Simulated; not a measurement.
# interstitial Ge in SiO2: molecular dynamics, part 4 of 4

Aim: see whether the interstitial stays in its void or moves on. The start is relaxed first. Runs: 300 steps of 1.5 fs under a Nosé-Hoover thermostat at 600 K; 300 steps of 1 fs under a Langevin thermostat at 840 K. The host cell (P4_12_12) has 24 atoms; the extra atom is the last.

DFT PBE+D3(BJ), plane waves, PAW, scalar-relativistic, no spin polarisation. Earlier steps stand in the parts before.

## Step 11: Positions and forces

The COD cell was measured well above room temperature, so it is larger than a cold one.

Extended XYZ, with forces in eV/Å:

```xyz
25
Lattice="-4.988 -4.988 0.000 4.988 -4.988 0.000 0.000 0.000 6.970" Properties=species:S:1:pos:R:3:forces:R:3 pbc="T T T" time_fs=75.0 T=614 dE=0.9172
Si    1.445   -3.531   -0.166    2.447    0.881    0.085
Si    1.077   -1.351    2.152   -0.389   -1.803   -0.780
Si   -1.161   -5.928    3.568    2.342   -0.027   -1.843
Si    3.910   -3.796    4.789    0.633    1.345    2.033
O     1.416   -5.027    0.456    0.060    1.760   -0.878
O    -2.681   -6.073    3.224   -4.436   -0.440    0.171
O    -0.902   -4.469    4.200    0.353   -0.736    0.209
O     2.922   -3.472    6.074   -2.213    0.350    0.722
O    -0.749   -7.143    4.497    0.634   -0.813    0.527
O    -0.524   -6.248    2.029    0.207    1.388    1.008
O     1.439   -2.566    1.143    0.290    0.057    0.484
O     0.237   -3.036    5.859    0.099   -0.471    0.723
Si   -3.737   -4.000    0.000   -0.598    0.119    0.358
Si    0.937   -6.216    1.305   -0.872   -3.537    1.260
Si   -1.756   -1.362    3.524   -1.159    0.923    0.443
Si   -1.288   -3.502    5.502    0.583   -1.492   -0.306
O    -3.883   -5.020    1.272   -1.143    1.767   -0.074
O     1.978   -6.694    2.525   -0.179   -0.036   -0.343
O     2.983   -4.756    3.919   -0.754   -2.025   -1.532
O    -2.090   -4.167    6.819    0.453    0.715   -1.762
O    -1.921   -2.147    4.971   -0.210    2.201   -1.073
O    -0.432   -1.819    2.714    1.634    0.937    0.233
O     0.828   -7.417    0.164    0.603   -0.557    1.019
O     0.097   -9.519    5.909    1.294   -0.354   -0.935
Ge    1.143   -8.933    3.941    0.320   -0.153    0.250
25
Lattice="-4.988 -4.988 0.000 4.988 -4.988 0.000 0.000 0.000 6.970" Properties=species:S:1:pos:R:3:forces:R:3 pbc="T T T" time_fs=150.0 T=622 dE=0.8770
Si    1.350   -3.518    0.146   -0.204   -1.094    0.612
Si    0.833   -1.409    2.406    1.142    2.655   -0.181
Si   -1.329   -5.945    3.582    1.147   -0.874   -1.485
Si    3.808   -3.619    5.202   -0.173   -0.678   -1.368
O     1.442   -5.134    0.499   -1.677   -1.099    1.657
O    -3.015   -6.120    3.716   -0.120    0.205   -1.296
O    -0.682   -4.524    4.110   -0.190   -1.267   -1.111
O     2.822   -3.364    6.418   -0.497    0.761    0.640
O    -0.838   -7.133    4.566    0.461   -0.338    0.090
O    -0.782   -6.277    1.913   -0.931    0.806    2.719
O     1.379   -2.594    1.560    0.520   -3.246   -1.741
O     0.085   -3.214    6.162   -0.519   -0.236    0.077
Si   -3.539   -4.245    0.138   -2.001    0.094   -1.273
Si    0.787   -6.365    1.503    1.960    0.485   -2.487
Si   -1.926   -1.085    3.722   -1.070   -1.442    0.810
Si   -1.403   -3.597    5.289   -0.018    0.280    0.955
O    -3.981   -5.190    1.294   -0.434   -0.670    1.362
O     1.723   -6.378    2.826   -0.024   -0.572    0.601
O     2.978   -4.528    4.042    0.818    1.955    1.451
O    -2.167   -4.719    6.402    0.998    1.227    0.829
O    -1.753   -1.960    5.124   -0.205    0.590   -0.934
O    -0.695   -1.520    2.797    0.530   -0.556   -0.270
O     1.055   -7.746    0.555    0.165    2.104    0.999
O     0.202   -9.447    5.788    0.598    0.317    0.842
Ge    1.306   -9.041    4.156   -0.278    0.594   -1.498
25
Lattice="-4.988 -4.988 0.000 4.988 -4.988 0.000 0.000 0.000 6.970" Properties=species:S:1:pos:R:3:forces:R:3 pbc="T T T" time_fs=225.0 T=664 dE=0.4562
Si    1.123   -3.860    0.315   -0.010    2.450    0.319
Si    0.719   -1.588    2.383    1.355    0.292    0.543
Si   -1.352   -6.246    3.649   -0.151    0.418    2.435
Si    3.685   -3.643    5.536   -1.165   -1.798   -0.759
O     1.224   -5.331    0.901    0.008   -0.690   -0.535
O    -3.062   -6.281    3.667    0.200   -0.030   -1.250
O    -0.680   -4.850    4.220   -1.211    0.179    0.178
O     2.530   -3.341    6.612    1.235   -0.181    1.089
O    -0.766   -7.336    4.801   -0.103    2.039   -1.408
O    -0.821   -6.557    2.152   -1.754    0.549    1.102
O     0.942   -3.062    1.805   -0.078   -0.161   -0.523
O     0.113   -3.373    6.144   -0.597   -1.130    0.137
Si   -3.756   -4.281    0.236   -0.164    0.997    0.234
Si    0.727   -6.543    1.818    1.818   -0.993   -1.534
Si   -1.921   -1.125    3.940   -2.113    2.819   -0.401
Si   -1.427   -3.655    5.413    0.313   -0.527    0.524
O    -4.127   -5.542    1.167    1.101    0.679   -0.914
O     1.752   -6.706    3.068    0.591    0.460    1.319
O     2.887   -4.492    4.358    0.190   -1.858   -0.117
O    -2.172   -3.929    6.963   -0.270   -1.679   -1.092
O    -1.577   -1.981    5.187   -0.242   -1.047    1.380
O    -0.712   -1.187    2.954    1.392   -0.645   -1.326
O     0.827   -7.867    0.926   -0.547   -0.488   -0.173
O     0.127   -9.452    5.911    0.554    0.297    0.447
Ge    1.433   -9.024    3.978   -0.352    0.048    0.322
25
Lattice="-4.988 -4.988 0.000 4.988 -4.988 0.000 0.000 0.000 6.970" Properties=species:S:1:pos:R:3:forces:R:3 pbc="T T T" time_fs=300.0 T=778 dE=0.1337
Si    1.124   -3.999    0.538   -1.264   -0.701   -1.482
Si    0.872   -1.690    2.445   -0.864    1.162   -0.039
Si   -1.376   -6.200    3.844   -1.399   -0.070    0.521
Si    3.444   -3.794    5.769    2.089    0.265   -3.287
O     1.352   -5.629    0.746   -1.059    1.327   -0.405
O    -3.024   -6.320    3.616   -0.208    0.278   -0.243
O    -0.934   -4.783    4.426    0.407    0.317   -0.402
O     2.684   -3.749    7.128    0.187    1.562    0.444
O    -1.184   -7.289    5.026    0.205   -2.059    1.352
O    -0.760   -6.387    2.373    1.546   -0.713   -1.395
O     0.897   -3.192    1.891    0.069   -0.482    1.173
O    -0.006   -3.606    6.413    1.732   -0.497    1.115
Si   -3.832   -4.434    0.258    0.953    0.263    0.194
Si    0.786   -6.665    1.787   -0.764   -1.037    1.131
Si   -1.929   -1.347    4.061    0.402    2.287   -1.415
Si   -1.483   -3.724    5.593    0.578   -1.001   -0.605
O    -3.868   -5.730    1.137   -0.912   -1.711    1.433
O     1.680   -6.644    3.153    1.484    0.098    1.729
O     2.771   -4.815    4.699   -0.009    0.009   -0.654
O    -2.305   -4.487    6.747    0.084   -0.650    0.162
O    -1.535   -2.114    5.386   -0.138    0.323    0.596
O    -0.607   -1.432    3.065   -1.073    0.084    0.259
O     1.153   -8.088    1.122   -1.378    0.934    0.595
O     0.012   -9.423    6.060   -0.664    0.388   -0.137
Ge    1.132   -8.821    4.154   -0.005   -0.373   -0.640
```

Reading of run 2. Against a set 840 K the second half averages 697 K with a spread of 64 K (in equilibrium 25 atoms would scatter by about 137 K, over a far longer run); 19 meV/atom has gone into potential energy, and a thermostat that acts over some 200 fs has not made it up in 300 fs. By the end 1 of 25 atoms (1 O) stand more than 1.12 Å from where they began, which a hop, a wide rattle in a roomy site or the turn of a group can give. The interstitial Ge25 strays up to 0.50 Å from where this run began and ends 0.50 Å from it (the host's drift taken out), so it has kept its site.

## Step 12: What came out

The summary covers parts 1 to 4.

| quantity | value |
| --- | --- |
| relaxation of the start | 12 moves, 4.222 eV lower |
| run 1: length | 300 steps of 1.5 fs |
| run 1: temperature, first and last step | 600 and 607 K |
| run 1: temperature, second half | mean 590 K, from 448 to 883 K |
| run 1: potential energy, second half | +79 meV/atom from this run's first step |
| run 1: largest change of the conserved energy | 0.90 meV/atom |
| run 1: mean square displacement, second half | O 0.474, Si 0.136, Ge 0.048 Å² |
| run 2: length | 300 steps of 1 fs |
| run 2: temperature, first and last step | 806 and 778 K |
| run 2: temperature, second half | mean 697 K, from 594 to 838 K |
| run 2: potential energy, second half | +19 meV/atom from this run's first step |
| run 2: mean square displacement, second half | O 0.387, Si 0.162, Ge 0.125 Å² |

Mean temperatures of the second halves: 590 K, 697 K. In the last run: the interstitial Ge25 strays up to 0.50 Å from where this run began and ends 0.50 Å from it (the host's drift taken out), so it has kept its site. A run of 300 fs with 25 atoms shows the motion but fixes no equilibrium value. Accuracy level and mesh were kept low to afford the steps.

Wall times with 25 atoms in the input: PBE-D3(BJ) relaxation, 41 s; PBE-D3(BJ) dynamics run (2 runs), 9.7 to 10 min each. They ran on one thread of Arm Neoverse V2. Launch command: `dft run input.yaml --threads 1 --pin off --max-ram 3072MiB --backend cpu --events-out ev --progress --plain --runs-dir out`. This isn't a like-for-like benchmark. The machines were shared with other jobs. The program was a development build.
